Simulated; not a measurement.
# Hf3N2: Y on a Hf site, part 3 of 4

Aim: put Y on a Hf site into a supercell of Hf3N2 (R-3m host), relax it, and see where its spin, its levels and any extra charge sit.

DFT PBE, scalar-relativistic, plane waves, PAW. The steps go on from the part before.

## Step 4: The neutral defect

Input file input.yaml:

```yaml
crystal:
  lattice:
    - [6.397704, 0.0, 0.0]
    - [-1.599426, -0.923429, -7.754843]
    - [-1.599426, 8.310861, -1.0e-06]
  atoms:
    - { symbol: "Y", position: [0.3495833007, 0.6561486557, 0.740850833], spin: 0.2 }
    - { symbol: Hf, position: [0.0170580669, 0.6634628413, 0.4076825559] }
    - { symbol: Hf, position: [0.6860137882, 0.6637023682, 0.0772315199] }
    - { symbol: Hf, position: [0.8518295427, 0.6637025616, 0.7413843093] }
    - { symbol: Hf, position: [0.5190425196, 0.6653402533, 0.407644969] }
    - { symbol: Hf, position: [0.1845522926, 0.6647310803, 0.076522027] }
    - { symbol: Hf, position: [0.815527579, 0.3405420092, 0.9234711186] }
    - { symbol: Hf, position: [0.4826906058, 0.3319756016, 0.5891646432] }
    - { symbol: Hf, position: [0.1492910765, 0.3414791359, 0.2604133475] }
    - { symbol: Hf, position: [0.3146532226, 0.3328434615, 0.9273964575] }
    - { symbol: Hf, position: [0.9769668263, 0.3314856723, 0.5894085364] }
    - { symbol: Hf, position: [0.649843637, 0.3399050898, 0.2580257393] }
    - { symbol: Hf, position: [0.0003669529, 0.0041789854, 0.0016557228] }
    - { symbol: Hf, position: [0.6668827888, -5.729e-05, 0.6677575972] }
    - { symbol: Hf, position: [0.3330878626, 1.0021916546, 0.3320849026] }
    - { symbol: Hf, position: [0.5009342443, 0.0012193401, 0.0002230795] }
    - { symbol: Hf, position: [0.1660160257, -0.0011155615, 0.6667431464] }
    - { symbol: Hf, position: [0.8334221295, 1.000703948, 0.3331947096] }
    - { symbol: "N", position: [0.4910867185, 0.1661319314, 0.7972898399] }
    - { symbol: "N", position: [0.1570315559, 0.1663898861, 0.4625206035] }
    - { symbol: "N", position: [0.8238781806, 0.1696995399, 0.1307459583] }
    - { symbol: "N", position: [0.9903836886, 0.1665735864, 0.7971121954] }
    - { symbol: "N", position: [0.6568228092, 0.1663793744, 0.4620387835] }
    - { symbol: "N", position: [0.3254943143, 0.1693279297, 0.1302705513] }
    - { symbol: "N", position: [0.683506752, 0.8373825885, 0.874442457], spin: 0.2 }
    - { symbol: "N", position: [0.3422953168, 0.8375514813, 0.5315940689], spin: 0.2 }
    - { symbol: "N", position: [0.0095673266, 0.8344019438, 0.2030436584] }
    - { symbol: "N", position: [0.1722062835, 0.8380548946, 0.8743079309], spin: 0.2 }
    - { symbol: "N", position: [0.8419869644, 0.8335328358, 0.5363884702] }
    - { symbol: "N", position: [0.508818128, 0.8339104837, 0.2035979041] }
magnetization:
  spin_polarized: true
basis:
  ecutwfc: 420
  fft_grid_basis: typed
kpoints:
  mp_grid: { grid: [2, 2, 2] }
hamiltonian:
  xc: pbe
  pseudopotentials: { kind: paw }
scf:
  occupations: { method: gaussian, width: 0.05 }
output:
  forces: true
  stress: false
  eigenvalues: true
  bader: true
  write_density: true
  volumetric_format: npy
  populations: true
```

On the command line:

```sh
dft run input.yaml --threads 4 --pin off --max-ram 10240MiB --backend cpu --events-out ev --progress --plain --runs-dir out
```

What it wrote:

```text
Warning: RAYON_NUM_THREADS=4 ignored (pool sized by the plan → 4); use --threads N
Engine: dft, aarch64-unknown-linux-gnu
Pseudopotentials: kind: paw
Pseudopotential: Y, paw, valence charge 11, recommended cutoff 420 eV (normal), Y.paw
Pseudopotential: Hf, paw, valence charge 26, recommended cutoff 420 eV (normal), Hf.paw
Pseudopotential: N, paw, valence charge 5, recommended cutoff 420 eV (normal), N.paw
Functional definition: PBE
  parameter kappa = 0.804
  parameter beta = 0.06672455060314922
  exchange = pbe_x(kappa = kappa, mu = beta*pi^2/3)
  correlation = pbe_c(beta = beta)
Crystal: 30 atoms, lattice volume = 412.328 Å³
Basis set: ecut = 420 eV, 8073 PW (Γ), exchange–correlation on 90×108×120 points (8 copies of the dense FFT grid, shifted against one another)
Bands: 309, of which v1, the nominal top of the filled ones, is band 257 counted from 1 (256 counted from 0)
Symmetry: 1 space group operations
Space group: P1 (ITA 1), of the structure as read, at distance tolerance 7.4e-5 Å
Magnetic group: BNS 1.1 (UNI 1), of the structure as read, at distance tolerance 7.4e-5 Å
k-points: 8
Non-local potential: Y, projectors of the file, l = 0: 3, l = 1: 2, l = 2: 2, l = 3: 1
Non-local potential: Hf, projectors of the file, l = 0: 3, l = 1: 2, l = 2: 2, l = 3: 3
Non-local potential: N, projectors of the file, l = 0: 2, l = 1: 2, l = 2: 1
PAW form: soft (Blöchl's): semilocal exchange-correlation on the pseudo side does not see the compensation charge
PAW one-centre angular grid: Y, 590 points (default); XC on 64 Gauss nodes
PAW one-centre angular grid: Hf, 590 points (default); XC on 64 Gauss nodes
PAW one-centre angular grid: N, 110 points (default); XC on 64 Gauss nodes
Initial density: superposition of atomic densities (chi_scale 0.1, normalization cell, long waves kept (reshape's long-wave potential 0.81 eV rms))
Starting moments: Σ|m| = 0.8 μB on 4 of 30 sites
Initial wavefunctions: pseudopotential atomic-orbital guess
Functional: x = pbe(κ = 0.804, μ = 0.2195149727645171), c = pbe(β = 0.06672455060314922)
SCF iter   1: F=—  HF=-275789.776812 eV  |F-HF|=—  |Δ(HF+E_count)|=         —  Δρ=4.61e-2 (↑4.61e-2 ↓4.36e-2)  dr2=2.67e2  dr2_m=5.57e-2  M=0.038 μB ∫|m|=0.116 μB  β_m=0.30  ethr=3.10e-3  ⟨swp⟩=5.4  Hψ=14172  notcnv=0  defer=254
Mixer restart at iter 1: flushing history
preconditioner: auto → Kerker (q_TF=auto, 2.829 Å⁻¹)  [metal: Δε(μ)=0.055 eV  Ē_g=17.414 eV  σ=0.050 eV  W_gap=0.46  n_scr=156 (ndim 8)  ℏωp=39.9 eV  f_vac=0.000  D(μ)=8.73/eV (n_scr^D=50)]
spin=Collinear: Kerker preconditioning applied to the charge; magnetization (m = ρ↑ − ρ↓) channel mixes plain (no charge-response kernel on spin).
SCF iter   2: F=—  HF=-275778.756949 eV  |F-HF|=—  |Δ(HF+E_count)|=    1.10e1  Δρ=3.36e-2 (↑3.36e-2 ↓3.24e-2)  dr2=1.75e2  dr2_m=3.05e-2  M=0.020 μB ∫|m|=0.087 μB  β_m=0.59  ethr=3.10e-3  ⟨swp⟩=2.0  Hψ=5818  notcnv=0  defer=724
preconditioner: auto → Resta (q_TF=auto, 2.829 Å⁻¹)  ε∞=6.2  [insulator: Δε(μ)=0.103 eV  Ē_g=17.500 eV  σ=0.050 eV  W_gap=0.51  n_scr=156 (ndim 8)  ℏωp=39.9 eV  f_vac=0.000  D(μ)=6.84/eV (n_scr^D=36)  ε∞_Penn≈6.2]
spin=Collinear: Resta preconditioning applied to the charge; magnetization (m = ρ↑ − ρ↓) channel mixes plain (no charge-response kernel on spin).
SCF iter   3: F=—  HF=-275762.335697 eV  |F-HF|=—  |Δ(HF+E_count)|=    1.64e1  Δρ=1.18e-2 (↑1.18e-2 ↓1.18e-2)  dr2=6.91e0  dr2_m=4.58e-5  M=0.001 μB ∫|m|=0.017 μB  β_m=0.59  ethr=3.10e-3  ⟨swp⟩=3.3  Hψ=8755  notcnv=0  defer=720
SCF iter   4: F=—  HF=-275761.231235 eV  |F-HF|=—  |Δ(HF+E_count)|=    1.10e0  Δρ=5.58e-3 (↑5.58e-3 ↓5.58e-3)  dr2=7.48e-1  dr2_m=2.70e-4  M=-0.002 μB ∫|m|=0.010 μB  β_m=0.62  ethr=1.35e-3  ⟨swp⟩=2.0  Hψ=8562  notcnv=0  defer=734
SCF iter   5: F=—  HF=-275761.233579 eV  |F-HF|=—  |Δ(HF+E_count)|=   2.34e-3  Δρ=2.35e-3 (↑2.35e-3 ↓2.34e-3)  dr2=1.38e-1  dr2_m=9.39e-6  M=-0.000 μB ∫|m|=0.004 μB  β_m=0.65  ethr=1.46e-4  ⟨swp⟩=2.0  Hψ=7810  notcnv=0  defer=734
SCF iter   6: F=—  HF=-275761.186735 eV  |F-HF|=—  |Δ(HF+E_count)|=   4.68e-2  Δρ=1.15e-3 (↑1.15e-3 ↓1.15e-3)  dr2=3.77e-2  dr2_m=9.50e-8  M=0.000 μB ∫|m|=0.002 μB  β_m=0.60  ethr=2.69e-5  ⟨swp⟩=2.0  Hψ=9150  notcnv=0  defer=734
SCF iter   7: F=—  HF=-275761.177019 eV  |F-HF|=—  |Δ(HF+E_count)|=   9.72e-3  Δρ=3.17e-4 (↑3.16e-4 ↓3.17e-4)  dr2=1.82e-3  dr2_m=8.74e-8  M=0.000 μB ∫|m|=0.001 μB  β_m=0.75  ethr=7.34e-6  ⟨swp⟩=2.0  Hψ=7858  notcnv=0  defer=734
SCF iter   8: F=—  HF=-275761.178123 eV  |F-HF|=—  |Δ(HF+E_count)|=   1.10e-3  Δρ=1.42e-4 (↑1.42e-4 ↓1.42e-4)  dr2=5.35e-4  dr2_m=1.08e-8  M=0.000 μB ∫|m|=0.001 μB  β_m=0.76  ethr=3.54e-7  ⟨swp⟩=2.1  Hψ=9080  notcnv=0  defer=734
SCF iter   9: F=—  HF=-275761.178061 eV  |F-HF|=—  |Δ(HF+E_count)|=   6.20e-5  Δρ=8.31e-5 (↑8.27e-5 ↓8.31e-5)  dr2=1.88e-4  dr2_m=1.55e-8  M=0.000 μB ∫|m|=0.000 μB  β_m=0.69  ethr=1.04e-7  ⟨swp⟩=2.2  Hψ=9430  notcnv=0  defer=734
SCF iter  10: F=—  HF=-275761.177984 eV  |F-HF|=—  |Δ(HF+E_count)|=   7.63e-5  Δρ=2.84e-5 (↑2.79e-5 ↓2.84e-5)  dr2=3.39e-5  dr2_m=4.23e-9  M=0.000 μB ∫|m|=0.000 μB  β_m=0.66  ethr=3.66e-8  ⟨swp⟩=2.1  Hψ=8874  notcnv=0  defer=734
SCF iter  11: F=—  HF=-275761.177998 eV  |F-HF|=—  |Δ(HF+E_count)|=   1.38e-5  Δρ=1.08e-5 (↑1.08e-5 ↓1.07e-5)  dr2=3.60e-6  dr2_m=3.93e-10  M=0.000 μB ∫|m|=0.000 μB  β_m=0.68  ethr=6.60e-9  ⟨swp⟩=2.1  Hψ=9052  notcnv=0  defer=734
SCF iter  12: F=—  HF=-275761.177998 eV  |F-HF|=—  |Δ(HF+E_count)|=   1.78e-7  Δρ=6.50e-6 (↑6.50e-6 ↓6.46e-6)  dr2=8.77e-7  dr2_m=1.55e-10  M=0.000 μB ∫|m|=0.000 μB  β_m=0.71  ethr=7.01e-10  ⟨swp⟩=2.1  Hψ=9064  notcnv=0  defer=734
SCF iter  13: F=—  HF=-275761.177998 eV  |F-HF|=—  |Δ(HF+E_count)|=   9.95e-9  Δρ=2.82e-6 (↑2.82e-6 ↓2.77e-6)  dr2=1.74e-7  dr2_m=8.03e-11  M=0.000 μB ∫|m|=0.000 μB  β_m=0.70  ethr=1.71e-10  ⟨swp⟩=2.1  Hψ=9048  notcnv=0  defer=734
SCF iter  14: F=-275761.177998 eV  HF=-275761.177998 eV  |F-HF|=2.21e-8  |Δ(HF+E_count)|=   2.03e-8  Δρ=1.11e-6 (↑1.11e-6 ↓1.07e-6)  dr2=3.30e-8  dr2_m=4.51e-11  M=0.000 μB ∫|m|=0.000 μB  ethr=1.95e-11  ⟨swp⟩=10.6  Hψ=28873  notcnv=0
SCF 1 converged in 14 iterations: F = -275761.177998 eV  dr2 = 3.30e-8
WARN: the starting moments were not kept: the SCF closed with an absolute magnetisation of 1.2e-4 μB, where they sum to 0.8 μB in size (4 sites). That is at most 0.1 of that sum. Measured as dr2_m measures the in/out step, that magnetisation stands 4.5e-10 eV from none, at or under the dr2_threshold of 1.0e-7 eV: it is no larger than a step whose dr2_m would equal this threshold. The system may hold no moment; this SCF shows only that its start led to no more than that. To try another start: raise the starting moments (crystal.atoms[].spin, magnetization.per_species, magnetization.initial_magnetization, or on a non-collinear deck that types none of these the spinor_matrix: blocks that start its atoms; where the total moment is fixed, keep their sum and leave initial_magnetization as it is; typed ones take the place of any that the run laid by itself, positive ones on a crystal's lanthanoids without a Hubbard term where scf.initial_density.shell_occupations: [] is typed) or, if the notice of its spin-set hold's release reads "site moments contracting" or "site moments show no strong build", lengthen the hold (scf.mixing.spin_hold: { on: { confirm: 4 } }). Each may lead to a state that holds a moment. A second SCF, from the converged charge density, with the starting moments and any scf.initial_density.shell_occupations laid on it anew, would have followed, and was not run: the deck does not ask for one (magnetization.retry_lost_moments is false, the default). To let it run, set magnetization.retry_lost_moments: true and run the deck again, where that key's refused combinations let it; where memory then withholds it, that run's warning says so.
SCF converged after 14 iterations
Magnetization: 0.0001 μB (256.5000 up, 256.5000 down)
Absolute magnetization: 0.0001 μB (∫|ρ↑−ρ↓|, with the PAW one-centre terms)
Spin contamination: 0.0000 ħ² per cell (⟨S²⟩ above its minimum at these occupations)
Per-site moments (μB) at R_I (Å): [(4.562541133173924e-6, 0.9700663176381558), (2.4429922306302282e-6, 0.9338932706620033), (9.038686714684667e-7, 0.9303898435697299), (7.778936349171386e-7, 0.9358125091442643), (1.645390649119355e-9, 0.9287803558301779), (4.603782857095305e-8, 0.9288468996792242), (-2.0909080660559487e-7, 0.9371018127508104), (3.7160569391810042e-6, 0.91952091888613), (1.140893391165858e-6, 0.9386858643713458), (2.386433580720134e-6, 0.920783178681801), (2.8154811377844047e-6, 0.9184953400882673), (1.8038758285915907e-6, 0.9296328889061799), (-2.9494402820994174e-7, 0.9143129400767124), (-6.379911628399882e-7, 0.9284036795113373), (2.854160384088888e-8, 0.9137298564903261), (-5.233704801145921e-7, 0.923929115332781), (-5.478259295131731e-7, 0.9285353040041413), (-3.5375704552346915e-7, 0.9275150758328548), (3.3604737013070776e-7, 0.923929115332781), (4.408576347664436e-7, 0.926343791405953), (6.048456761209755e-8, 0.9274428431466857), (6.677304865686705e-7, 0.9231215456428381), (1.1499634557934074e-6, 0.9184953400882673), (9.76101265322534e-7, 0.920783178681801), (8.027496350784488e-7, 0.9143129400767124), (1.2410490897971592e-7, 0.9137298564903261), (-1.8269762529514143e-7, 0.9288468996792242), (8.322054984837434e-7, 0.9167911878130888), (2.225485407403805e-7, 0.9287803558301779), (4.2535984580267204e-7, 0.9303152845438044)]
Free energy (F): -275761.177998 eV
Harris-Foulkes:  -275761.177998 eV  (|F-HF|=2.21e-8)
Internal energy: -275761.168194 eV  (E = F + TS)
E sigma→0 (E₀):  -275761.173096 eV
Entropy (-TS):   -0.009804 eV (-0.327 meV/atom)
Fermi energy:    21.627653 eV
--- Per-component energies (eV) ---
  E_band       = 2045.959605
  E_kinetic    = 9114.370043
  E_local      = -86282.822470  (includes V_loc(G=0)·N_el)
  E_nonlocal   = -20550.274725
  E_hartree    = 40770.505211
  E_xc         = -6019.334605
  E_vxc        = -5675.263757  (∫ρ·V_xc dr)
  E_paw        = -122125.922501  (= ΣΔE_a)
  E_vpaw       = 23898.934160  (= ΣTr[D̂ρ^β])
  E_aug_tail   = 0.001137  (compensation charges beyond the density's cutoff)
  E_ewald      = -90667.690283
  E_smearing   = -0.009804  (= −TS)
  E_closure    = -0.000000  (closes the sum)
  Σ components = -275761.177998   (vs F -275761.177998, Δ=0.00e0)
--- Forces (eV/Å), atoms counted from 1 ---
  atom   1  Y     -0.00468755    -0.00191286    -0.00869518
  atom   2  Hf    -0.00313197     0.00042430     0.00188018
  atom   3  Hf    -0.00069010     0.00220399     0.00452109
  atom   4  Hf    -0.00510604     0.00388068    -0.00123116
  atom   5  Hf    -0.00115034     0.00234415     0.00266709
  atom   6  Hf    -0.00292692    -0.00051394    -0.00125564
  atom   7  Hf     0.00049377    -0.00350667    -0.00046845
  atom   8  Hf     0.00437439    -0.00370705     0.00231286
  atom   9  Hf     0.00039665    -0.00220988     0.00036691
  atom  10  Hf     0.00226275    -0.00292310     0.00266398
  atom  11  Hf     0.00188271    -0.00794871    -0.00091049
  atom  12  Hf     0.00649574    -0.00058070    -0.00004416
  atom  13  Hf     0.00134950     0.00247487     0.00562364
  atom  14  Hf     0.00004691    -0.00452913     0.00029564
  atom  15  Hf    -0.00138553     0.00128536    -0.00069112
  atom  16  Hf     0.00308382     0.00020357    -0.00008014
  atom  17  Hf    -0.00084433    -0.00003586    -0.00132815
  atom  18  Hf    -0.00143894    -0.00079708     0.00089815
  atom  19  N     -0.00898756     0.00421956    -0.00283330
  atom  20  N     -0.00171537     0.00658484     0.00209478
  atom  21  N     -0.00754648     0.00233558    -0.00365936
  atom  22  N     -0.00867306     0.00472682     0.00261747
  atom  23  N     -0.00086725     0.00655433     0.00232908
  atom  24  N     -0.00237519     0.00563414     0.00109392
  atom  25  N      0.00255995    -0.00461810    -0.00425707
  atom  26  N      0.00511636    -0.00309195    -0.00184972
  atom  27  N      0.00975813    -0.00272088     0.00178851
  atom  28  N      0.00054865    -0.00133444     0.00022326
  atom  29  N      0.00588653     0.00026679    -0.00066584
  atom  30  N      0.00727427    -0.00270183    -0.00351523
  max |Σ_I F_I| component: 1.08e-4 eV/Å
--- Band table (eV; the first three rows and the last of 16) ---
[... 4 lines left out ...]
--- Löwdin populations: 30 sites ---
  site symbol       q [e]    m [muB]
     0      Y     10.8813     0.0000
     1     Hf     25.5724     0.0000
     2     Hf     25.5643     0.0000
     3     Hf     25.5539     0.0000
     4     Hf     25.5690     0.0000
     5     Hf     25.5613     0.0000
     6     Hf     25.5958    -0.0000
     7     Hf     25.5734     0.0000
     8     Hf     25.6053     0.0000
     9     Hf     25.5640     0.0000
    10     Hf     25.5774     0.0000
    11     Hf     25.5953     0.0000
    12     Hf     25.2718    -0.0000
    13     Hf     25.2710    -0.0000
    14     Hf     25.2803    -0.0000
    15     Hf     25.2635    -0.0000
    16     Hf     25.2656    -0.0000
    17     Hf     25.2857    -0.0000
    18      N      5.6543     0.0000
    19      N      5.6517     0.0000
    20      N      5.6571     0.0000
    21      N      5.6528     0.0000
    22      N      5.6395     0.0000
    23      N      5.6488     0.0000
    24      N      5.6516     0.0000
    25      N      5.6507     0.0000
    26      N      5.6559    -0.0000
    27      N      5.6526     0.0000
    28      N      5.6496     0.0000
    29      N      5.6533     0.0000
  spilling = 0.002594 (of n_electrons = 513.000000)
--- Bader charges: 30 sites ---
  site symbol  charge [e]  shift [e] shared [e]    m [muB]
     0      Y      1.3727     0.0001     1.3727     0.0000
     1     Hf      0.9195     0.0008     0.9195     0.0000
     2     Hf      0.8240     0.0008     0.8240     0.0000
     3     Hf      0.8720     0.0008     0.8720     0.0000
     4     Hf      0.9602     0.0009     0.9602     0.0000
     5     Hf      0.9020     0.0009     0.9008     0.0000
     6     Hf      0.7639     0.0007     0.7322     0.0000
     7     Hf      0.8346     0.0010     0.8346     0.0000
     8     Hf      0.6768     0.0007     0.6664     0.0000
     9     Hf      0.8628     0.0010     0.8464     0.0000
    10     Hf      0.8661     0.0010     0.8661     0.0000
    11     Hf      0.8491     0.0008     0.8491     0.0000
    12     Hf      1.9972     0.0027     1.9970     0.0000
    13     Hf      1.9634     0.0024     1.9634     0.0000
    14     Hf      1.9830     0.0027     1.9830     0.0000
    15     Hf      1.9789     0.0025     1.9789     0.0000
    16     Hf      1.9695     0.0024     1.9695     0.0000
    17     Hf      1.9644     0.0025     1.9644     0.0000
    18      N     -1.8816     0.0021    -1.8816     0.0000
    19      N     -1.8795     0.0021    -1.8795     0.0000
    20      N     -1.8746     0.0020    -1.8746     0.0000
    21      N     -1.8808     0.0021    -1.8808     0.0000
    22      N     -1.8787     0.0023    -1.8787     0.0000
    23      N     -1.8795     0.0021    -1.8795     0.0000
    24      N     -1.8608     0.0019    -1.8608     0.0000
    25      N     -1.8623     0.0019    -1.8623     0.0000
    26      N     -1.8728     0.0021    -1.8728     0.0000
    27      N     -1.8613     0.0018    -1.8613     0.0000
    28      N     -1.8879     0.0021    -1.8879     0.0000
    29      N     -1.8805     0.0021    -1.8805     0.0000
  maxima off the nuclei: 1, with 0.0598 electrons
  on the straight line to a nucleus their density falls by 6.6e-5 of itself; PAW files or a low cutoff
  can make one that falls by little (a run on other files and one at a higher cutoff tell): if they did, read the shared
  charge, to which what the maxima have on the atom's side is counted
  estimated error of the sums over rays = 1.2e-3 e
```

Wall time 5.3 min (4 threads of Arm Neoverse N1, shared host); peak memory 3.3 GiB.

Density of the defect cell less that of the perfect one in a lattice plane of the grid's cell (edges 7.97 and 8.46 Å, at 0.333 of the third edge), which holds Y and Hf and N.

Ten even steps from ' ' (-24.07 e/Å³) to '@' (1.74 e/Å³):
```
@@@@@@@@@@@@@@@@%%%%@@@@@@@@@@@@@@@@@@@@@@@@
@@@@@@@@@@@@@@@@%%%%@@@@@@@@@@@@@@@@@@@@@@@@
@@@@@@@@@@@@@@@@@@@@@@@@@@@@@@@@@@@@@@@@@@@@
@@@@@@@@@@@@@@@@@@@@@@@@@@%%##**%%@@@@@@@@@@
@@@@@@@@@@@@@@@@@@@@@@@@@@**    **@@@@@@@@@@
@@@@@@@@@@@@@@@@@@@@@@@@@@##----##@@@@@@@@@@
@@@@@@@@@@@@@@@@@@@@@@@@@@@@%%%%@@@@@@@@@@@@
@@@@@@@@@@@@@@@@@@@@@@@@@@@@@@@@@@@@@@@@@@@@
@@@@@@@@@@@@@@@@@@@@@@@@@@@@@@@@@@@@@@@@@@@@
@@@@@@@@@@@@@@@@@@@@@@@@@@@@@@@@@@@@@@@@@@@@
@@@@@@@@@@@@@@@@@@@@@@@@@@@@@@@@@@@@@@@@@@@@
@@@@@@@@@@@@@@@@@@@@@@@@@@@@@@@@@@@@@@@@@@@@
@@@@@@@@@@@@@@@@@@@@@@@@@@@@@@@@@@@@@@@@@@%%
@@@@@@@@@@@@@@@@@@@@@@@@@@@@@@@@@@@@@@@@@@@@
@@@@@@@@@@@@@@@@@@@@@@@@@@@@@@@@@@@@@@@@@@@@
@@@@@@@@@@@@@@@@@@@@@@@@@@@@@@@@@@@@@@@@@@@@
@@@@@@@@@@@@@@@@@@@@@@@@@@@@@@@@@@@@@@@@@@@@
@@@@@@@@@@@@@@@@@@@@@@@@@@@@@@@@@@@@@@@@@@@@
@@@@@@@@@@@@@@@@@@@@@@@@@@@@@@@@@@@@@@@@@@@@
@@@@@@@@@@@@@@@@@@@@@@@@@@@@@@@@@@@@@@@@@@@@
```
Columns run along the first of these edges and rows up along the second, over one cell in 22 and 20 even steps from the bottom left corner. Atoms in the plane (fractional): Y at (0.66, 0.74), Hf at (0.33, 0.93), Hf at (0.00, 0.33), N at (0.17, 0.13), N at (0.84, 0.53).

[end of part 3 of 4]
